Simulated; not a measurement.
# YHg: response to strain, part 2 of 2

Aim: deform YHg (zz strain of -1 %) and compute stress, forces and field gradients with LAPW, PAW and all-electron datasets made for the crystal.

DFT LDA; a database cell (COD). «Crystal datasets» are all-electron PAW datasets made for this crystal.

**4. PAW with frozen cores**

Input file input.yaml:

```yaml
crystal:
  lattice:
    - [3.682, 0.0, 0.0]
    - [0.0, 3.682, 0.0]
    - [0.0, 0.0, 3.64518]
  atoms:
    - { symbol: "Y", position: [0.5, 0.5, 0.5] }
    - { symbol: Hg, position: [0.0, 0.0, 0.0] }
kpoints:
  mp_grid: { grid: [11, 11, 11] }
scf:
  occupations: { method: fermi_dirac, width: 0.08 }
hamiltonian:
  xc: lda
  pseudopotentials: { kind: paw }
output:
  forces: true
  stress: true
  eigenvalues: true
  efg: { contact_densities: true }
```

The run is started by

```
> dft run input.yaml --threads 1 --pin off --max-ram 3072MiB --backend cpu --events-out ev --progress --plain --runs-dir out
```

Standard output:

```text
Y, Hg: output.efg is read without spin–orbit coupling, which moves field gradients at and beside such atoms by some per cent and up to a factor of two; PAW files take it under magnetization.noncollinear and magnetization.spin_orbit
Engine: dft
Pseudopotentials: kind: paw
Pseudopotential: Y, paw, valence charge 11, recommended cutoff 420 eV (normal)
Pseudopotential: Hg, paw, valence charge 20, recommended cutoff 420 eV (normal)
Functional definition: SPW92
  exchange = slater_x
  correlation = pw_c
Crystal: 2 atoms, lattice volume = 49.418 Å³
Basis set: ecut = 420 eV, 949 PW (Γ)
Bands: 20, of which v1, the nominal top of the filled ones, is band 16 counted from 1 (15 counted from 0)
Symmetry: 16 space group operations
Space group: P4/mmm (ITA 123), of the structure as read, at distance tolerance 3.7e-5 Å
k-points: 126 of 1331
Non-local potential: Y, projectors of the file, l = 0: 3, l = 1: 2, l = 2: 2, l = 3: 1
Non-local potential: Hg, projectors of the file, l = 0: 3, l = 1: 2, l = 2: 2, l = 3: 1
PAW form: soft (Blöchl's): semilocal exchange-correlation on the pseudo side does not see the compensation charge
PAW frozen core: Y, regenerated for the run's functional, and the local potential with it (the file was generated under x = pbe(κ = 0.804, μ = 0.2195149727645171), c = pbe(β = 0.06672455060314922))
PAW frozen core: Hg, regenerated for the run's functional, and the local potential with it (the file was generated under x = pbe(κ = 0.804, μ = 0.2195149727645171), c = pbe(β = 0.06672455060314922))
PAW one-centre angular grid: Y, 590 points (default); XC on 64 Gauss nodes
PAW one-centre angular grid: Hg, 590 points (default); XC on 64 Gauss nodes
Initial density: superposition of atomic densities (neutral atoms: chi_scale 0, normalization atom), corrected by the library's trained network
Initial wavefunctions: pseudopotential atomic-orbital guess
Functional: x = slater, c = lda
SCF iter   1: F=—  HF=-17269.293588 eV  |F-HF|=—  |Δ(HF+E_count)|=         —  Δρ=5.56e-3  dr2=7.10e-3  ethr=1.77e-3  ⟨swp⟩=5.6  Hψ=10255  notcnv=0
preconditioner: auto → Kerker (q_TF=auto, 2.524 Å⁻¹)  [metal: Δε(μ)=0.012 eV  Ē_g=13.177 eV  σ=0.080 eV  W_gap=0.04  n_scr=18 (ndim 8)  ℏωp=24.2 eV  f_vac=0.000  D(μ)=2.15/eV (n_scr^D=18)]
SCF iter   2: F=—  HF=-17269.292951 eV  |F-HF|=—  |Δ(HF+E_count)|=   6.37e-4  Δρ=2.84e-3  dr2=1.42e-3  ethr=2.29e-5  ⟨swp⟩=2.1  Hψ=4180  notcnv=0
SCF iter   3: F=—  HF=-17269.292596 eV  |F-HF|=—  |Δ(HF+E_count)|=   3.56e-4  Δρ=4.71e-4  dr2=4.74e-5  ethr=4.58e-6  ⟨swp⟩=2.1  Hψ=3414  notcnv=0
SCF iter   4: F=—  HF=-17269.292591 eV  |F-HF|=—  |Δ(HF+E_count)|=   4.90e-6  Δρ=9.56e-5  dr2=3.96e-6  ethr=1.53e-7  ⟨swp⟩=2.2  Hψ=3803  notcnv=0
SCF iter   5: F=—  HF=-17269.292591 eV  |F-HF|=—  |Δ(HF+E_count)|=   3.84e-7  Δρ=2.52e-5  dr2=4.17e-7  ethr=1.28e-8  ⟨swp⟩=2.6  Hψ=3882  notcnv=0
SCF iter   6: F=-17269.292591 eV  HF=-17269.292591 eV  |F-HF|=2.00e-9  |Δ(HF+E_count)|=   4.71e-8  Δρ=4.80e-6  dr2=9.53e-9  ethr=3.23e-10  ⟨swp⟩=4.1  Hψ=8031  notcnv=0
SCF 1 converged in 6 iterations: F = -17269.292591 eV  dr2 = 9.53e-9
SCF converged after 6 iterations
Free energy (F): -17269.292591 eV
Harris-Foulkes:  -17269.292591 eV  (|F-HF|=2.00e-9)
Internal energy: -17269.246868 eV  (E = F + TS)
E sigma→0 (E₀):  -17269.269730 eV
Entropy (-TS):   -0.045723 eV (-22.861 meV/atom)
Fermi energy:    13.739320 eV
--- Per-component energies (eV) ---
  E_band       = -500.778056
  E_kinetic    = 910.339827
  E_local      = -3319.871343  (includes V_loc(G=0)·N_el)
  E_nonlocal   = 130.822568
  E_hartree    = 1371.279715
  E_xc         = -392.489036
  E_vxc        = -462.908659  (∫ρ·V_xc dr)
  E_paw        = -12377.720203  (= ΣΔE_a)
  E_vpaw       = -501.718952  (= ΣTr[D̂ρ^β])
  E_aug_tail   = 0.000840  (compensation charges beyond the density's cutoff)
  E_ewald      = -3592.514916
  E_core_change = 0.905679  (= ΣΔE_core)
  E_smearing   = -0.045723  (= −TS)
  E_closure    = 0.000000  (closes the sum)
  Σ components = -17269.292591   (vs F -17269.292591, Δ=0.00e0)
--- Forces (eV/Å), atoms counted from 1 ---
  atom   1  Y      0.00000000     0.00000000     0.00000000
  atom   2  Hg    -0.00000000    -0.00000000     0.00000000
  max |Σ_I F_I| component: 1.38e-30 eV/Å
--- Stress (GPa, compression-positive) ---
       -2.919033       0.000000       0.000000
        0.000000      -2.919033       0.000000
        0.000000       0.000000      -2.600787
  P = ⅓ Tr σ = -2.8130 GPa (-28.130 kbar)
--- PAW observables at the nuclei: V_zz in 10²¹ V/m², potentials from the cell's mean, atoms counted from 1 ---
  atom   1  Y  V_zz =    +0.086416   η = 0.0000   by run symmetry: allowed
            electrostatic potential = -5719.902035 V   contact ρ = 441932.987304 e/Å³
  atom   2  Hg V_zz =    +0.495122   η = 0.0000   by run symmetry: allowed
            electrostatic potential = -16793.751713 V   contact ρ = 14075674.342723 e/Å³
--- Band table (eV; the first three rows and the last of 126) ---
  k-point 0: bands = ["-101.8942", "-50.1521", "-50.1521", "-50.1511", "-29.2412", "-9.1714", "-9.1714", "-9.1590", "5.6851", "5.9480", "5.9551", "6.5348", "6.5513", "6.5513", "13.9889", "14.0176", "17.5611", "17.6020", "17.6020", "18.1257"]
  k-point 1: bands = ["-101.8942", "-50.1521", "-50.1521", "-50.1513", "-29.2397", "-9.1830", "-9.1698", "-9.1698", "5.8052", "5.9679", "5.9944", "6.5402", "6.5410", "6.5410", "13.9622", "13.9976", "16.8676", "16.8676", "17.5385", "17.7450"]
  k-point 2: bands = ["-101.8942", "-50.1520", "-50.1520", "-50.1520", "-29.2356", "-9.2466", "-9.1655", "-9.1655", "6.0028", "6.0315", "6.2490", "6.5140", "6.5140", "6.5548", "13.6591", "13.9431", "16.0617", "16.0617", "17.0278", "17.4780"]
  k-point 125: bands = ["-101.8941", "-50.1543", "-50.1543", "-50.1537", "-29.1917", "-9.3761", "-9.3626", "-9.3624", "6.2049", "6.2234", "6.2300", "6.9434", "6.9601", "10.8243", "11.7994", "11.8118", "12.7909", "18.1107", "18.1451", "18.7308"]
```

Run time: 6 s. Hardware: 1 thread of Intel Xeon Platinum 8488C (Sapphire Rapids), shared host; peak memory 0.49 GiB.

This run gives: pressure -2.81 GPa; no gap; Vzz Y1 0.09 (η = 0.00), Hg2 0.50 (η = 0.00) (10²¹ V/m²).

**5. Datasets made for this crystal**

Changes to input.yaml since step 4:

```diff
@@ -14,3 +14,3 @@
   xc: lda
-  pseudopotentials: { kind: paw }
+  pseudopotentials: { kind: all_electron, datasets: crystal }
 output:
```

The run is started by

```
> dft run input.yaml --threads 1 --pin off --max-ram 3072MiB --backend cpu --events-out ev --progress --plain --runs-dir out
```

Standard output:

```text
hamiltonian.pseudopotentials.datasets: crystal makes datasets for this crystal and solves the spheres of its atoms anew in each pass: cutoff 260.0 eV, the density's 1040.0 eV; for an error of 0.50 meV an atom under PBE, 1.0 meV for the cell; an energy difference from a run of another recipe may be off by several times the error for the cell, under r2SCAN by more, where some 0.1 meV an atom stays at smaller errors; Y in spheres of 1.376 Å, 11 of its electrons in bands; Hg in spheres of 1.376 Å, 12 of its electrons in bands
band count auto-derived: 17 (N_el = 23.0; filled up to band 12; 16 by the electrons, moments and atoms)
Y, Hg: output.efg is read without spin–orbit coupling, which moves field gradients at and beside such atoms by some per cent and up to a factor of two; PAW files take it under magnetization.noncollinear and magnetization.spin_orbit
Engine: dft
Pseudopotentials: kind: all_electron
Pseudopotential: Y, paw, valence charge 11, recommended cutoff 260 eV (normal), Koelling and Harmon's equation, gaussian nucleus
Pseudopotential: Hg, paw, valence charge 12, recommended cutoff 260 eV (normal), Koelling and Harmon's equation, gaussian nucleus
Functional definition: SPW92
  exchange = slater_x
  correlation = pw_c
Crystal: 2 atoms, lattice volume = 49.418 Å³
Basis set: ecut = 260 eV, 461 PW (Γ)
Bands: 17, of which v1, the nominal top of the filled ones, is band 12 counted from 1 (11 counted from 0)
Symmetry: 16 space group operations
Space group: P4/mmm (ITA 123), of the structure as read, at distance tolerance 3.7e-5 Å
k-points: 126 of 1331
Non-local potential: Y, projectors of the file, l = 0: 2, l = 1: 2, l = 2: 1
Non-local potential: Hg, projectors of the file, l = 0: 1, l = 1: 1, l = 2: 2
PAW form: soft (Blöchl's): semilocal exchange-correlation on the pseudo side does not see the compensation charge
PAW one-centre angular grid: Y, 590 points (default); XC on its mesh's 1893 points in the sphere
PAW one-centre angular grid: Hg, 590 points (default); XC on its mesh's 1813 points in the sphere
Initial density: superposition of atomic densities (neutral atoms: chi_scale 0, normalization atom)
Initial wavefunctions: pseudopotential atomic-orbital guess
Functional: x = slater, c = lda
iter 1 solved again at ethr=7.96e-3 eV; its pass at ethr=1.00e-1 eV (dr2=1.83e0 eV) is discarded
SCF iter   1: F=—  HF=-625557.196158 eV  |F-HF|=—  |Δ(HF+E_count)|=         —  Δρ=5.45e-2  dr2=1.88e0  ethr=7.96e-3  ⟨swp⟩=2.0  Hψ=11521  notcnv=0
preconditioner: auto → none  [metal: Δε(μ)=0.007 eV  Ē_g=13.278 eV  σ=0.080 eV  W_gap=0.02  n_scr=6 (ndim 8)  ℏωp=24.2 eV  f_vac=0.000  D(μ)=2.32/eV (n_scr^D=18)  sad-step TF]
SCF iter   2: F=—  HF=-625556.844198 eV  |F-HF|=—  |Δ(HF+E_count)|=   3.52e-1  Δρ=2.80e-2  dr2=5.12e-1  ethr=7.96e-3  ⟨swp⟩=2.0  Hψ=4282  notcnv=0
iter 3 solved again at ethr=7.61e-5 eV; its pass at ethr=2.23e-3 eV (dr2=1.75e-2 eV) is discarded
SCF iter   3: F=—  HF=-625556.632899 eV  |F-HF|=—  |Δ(HF+E_count)|=   2.11e-1  Δρ=7.00e-3  dr2=1.78e-2  ethr=7.61e-5  ⟨swp⟩=2.0  Hψ=10324  notcnv=0  defer=1
SCF iter   4: F=—  HF=-625556.652791 eV  |F-HF|=—  |Δ(HF+E_count)|=   1.99e-2  Δρ=3.92e-3  dr2=1.08e-2  ethr=7.61e-5  ⟨swp⟩=3.0  Hψ=4247  notcnv=0  defer=1
SCF iter   5: F=—  HF=-625556.653319 eV  |F-HF|=—  |Δ(HF+E_count)|=   5.29e-4  Δρ=7.89e-4  dr2=6.94e-4  ethr=4.72e-5  ⟨swp⟩=3.0  Hψ=4610  notcnv=0
SCF iter   6: F=—  HF=-625556.653036 eV  |F-HF|=—  |Δ(HF+E_count)|=   2.83e-4  Δρ=8.07e-5  dr2=4.01e-6  ethr=3.02e-6  ⟨swp⟩=3.0  Hψ=5650  notcnv=0
SCF iter   7: F=—  HF=-625556.653035 eV  |F-HF|=—  |Δ(HF+E_count)|=   8.80e-7  Δρ=1.62e-5  dr2=1.96e-7  ethr=1.74e-8  ⟨swp⟩=3.0  Hψ=4797  notcnv=0
SCF iter   8: F=-625556.653035 eV  HF=-625556.653035 eV  |F-HF|=3.76e-8  |Δ(HF+E_count)|=   5.89e-8  Δρ=7.34e-6  dr2=5.30e-8  ethr=8.54e-10  ⟨swp⟩=3.0  Hψ=4166  notcnv=0
SCF 1 converged in 8 iterations: F = -625556.653034 eV  dr2 = 5.30e-8
  Residual-converged pass: ⟨swp⟩=3.1  Hψ=4970  notcnv=0  max |occ|·‖R‖ = 5.2e-6 eV (tolerance 5.3e-6 eV)  dr2=5.38e-8  dr2_onsite=1.47e-8  max |Δocc| = 4.0e-9
SCF converged after 8 iterations
Free energy (F): -625556.653034 eV
Harris-Foulkes:  -625556.653034 eV  (|F-HF|=3.76e-8)
Internal energy: -625556.607293 eV  (E = F + TS)
E sigma→0 (E₀):  -625556.630164 eV
Entropy (-TS):   -0.045741 eV (-22.870 meV/atom)
Past the cutoff: the bands carry plane waves up to 1.75 times it, of which those up to 1.5 times it add -0.000356 eV an atom, each by itself; the spheres take 0.000386 eV an atom off the energy for waves past 1.75 times it
By the cutoff:   a pressure is off by up to 0.007 GPa (1.2 times the spheres' own share and the shells' term, over an atom's volume, and 0.004 GPa: a bound that held against runs at twice the plane waves)
Past the cutoffs: a stress includes 0.0005 GPa for waves and charges beyond them, in addition to the slope of what the spheres take
In the spheres:  the bands' charges fall short by 2.4e-6 e at most (sound up to 1e-3)
Fermi energy:    16.209354 eV
--- Per-component energies (eV) ---
  The terms above E_closure are by the made datasets' own strengths, without shells solved beside the bands.
--- Forces (eV/Å), atoms counted from 1 ---
  atom   1  Y      0.00000000     0.00000000     0.00000000
  atom   2  Hg     0.00000000     0.00000000     0.00000000
  max |Σ_I F_I| component: 1.42e-29 eV/Å
--- Stress (GPa, compression-positive) ---
       -2.914949       0.000000       0.000000
        0.000000      -2.914949       0.000000
        0.000000       0.000000      -2.596354
  P = ⅓ Tr σ = -2.8088 GPa (-28.088 kbar)
--- PAW observables at the nuclei: V_zz in 10²¹ V/m², potentials from the cell's mean, atoms counted from 1 ---
  atom   1  Y  V_zz =    +0.082878   η = 0.0000   by run symmetry: allowed
            electrostatic potential = -5715.761164 V   contact ρ = 441993.259879 e/Å³
  atom   2  Hg V_zz =    +0.492767   η = 0.0000   by run symmetry: allowed
            electrostatic potential = -16787.031665 V   contact ρ = 14066439.669486 e/Å³
--- Band table (eV; the first three rows and the last of 126) ---
  k-point 0: bands = ["-26.7706", "-6.6986", "-6.6986", "-6.6861", "8.1541", "8.4173", "8.4245", "9.0058", "9.0223", "9.0223", "16.4593", "16.4879", "20.0322", "20.0732", "20.0732"]
  k-point 1: bands = ["-26.7691", "-6.7101", "-6.6970", "-6.6970", "8.2743", "8.4373", "8.4637", "9.0113", "9.0120", "9.0120", "16.4326", "16.4679", "19.3380", "19.3380", "20.0095"]
  k-point 2: bands = ["-26.7650", "-6.7738", "-6.6927", "-6.6927", "8.4723", "8.5009", "8.7181", "8.9849", "8.9849", "9.0259", "16.1294", "16.4132", "18.5319", "18.5319", "19.4975"]
  k-point 125: bands = ["-26.7212", "-6.9034", "-6.8900", "-6.8899", "8.6757", "8.6942", "8.7009", "9.4135", "9.4302", "13.2929", "14.2685", "14.2808", "15.2597", "20.5818", "20.6164"]
```

Run time: 13 s. Hardware: 1 thread of Intel Xeon Platinum 8488C (Sapphire Rapids), shared host; peak memory 0.58 GiB.

In short: pressure -2.81 GPa; no gap; Vzz Y1 0.08 (η = 0.00), Hg2 0.49 (η = 0.00) (10²¹ V/m²).

**6. Stress and forces compared**

Stress (GPa, compression positive):

```csv
method,xx,yy,zz,yz,xz,xy
LAPW,-2.91,-2.91,-2.60,0.00,0.00,0.00
PAW,-2.92,-2.92,-2.60,0.00,0.00,0.00
crystal datasets,-2.91,-2.91,-2.60,0.00,0.00,0.00
```

```
          method  pressure (GPa)  Vzz Y1 (10²¹ V/m²)  Vzz Hg2 (10²¹ V/m²)  SCF cycles, all passes
            LAPW           -2.81                   –                    –                      10
             PAW           -2.81                0.09                 0.50                       6
crystal datasets           -2.81                0.08                 0.49                       8
```

**7. What came out**

The summary covers parts 1 to 2.

| quantity | value |
| --- | --- |
| pressure | LAPW -2.81, PAW -2.81, crystal datasets -2.81 GPa |
| largest shear or deviatoric stress (LAPW) | 0.21 GPa |

The largest part of the stress beyond the pressure is 0.21 GPa in size, in the zz component; the atoms are carried along and not relaxed. No run of the undeformed cell stands beside it, so the pressure holds what the given cell had before the change. PAW: stress within 0.01 GPa of LAPW. Crystal datasets: stress within 0.01 GPa of LAPW. Spin-orbit coupling is left out, though the cell holds Hg; in elements this heavy it can shift bands and gaps by tenths of an eV.
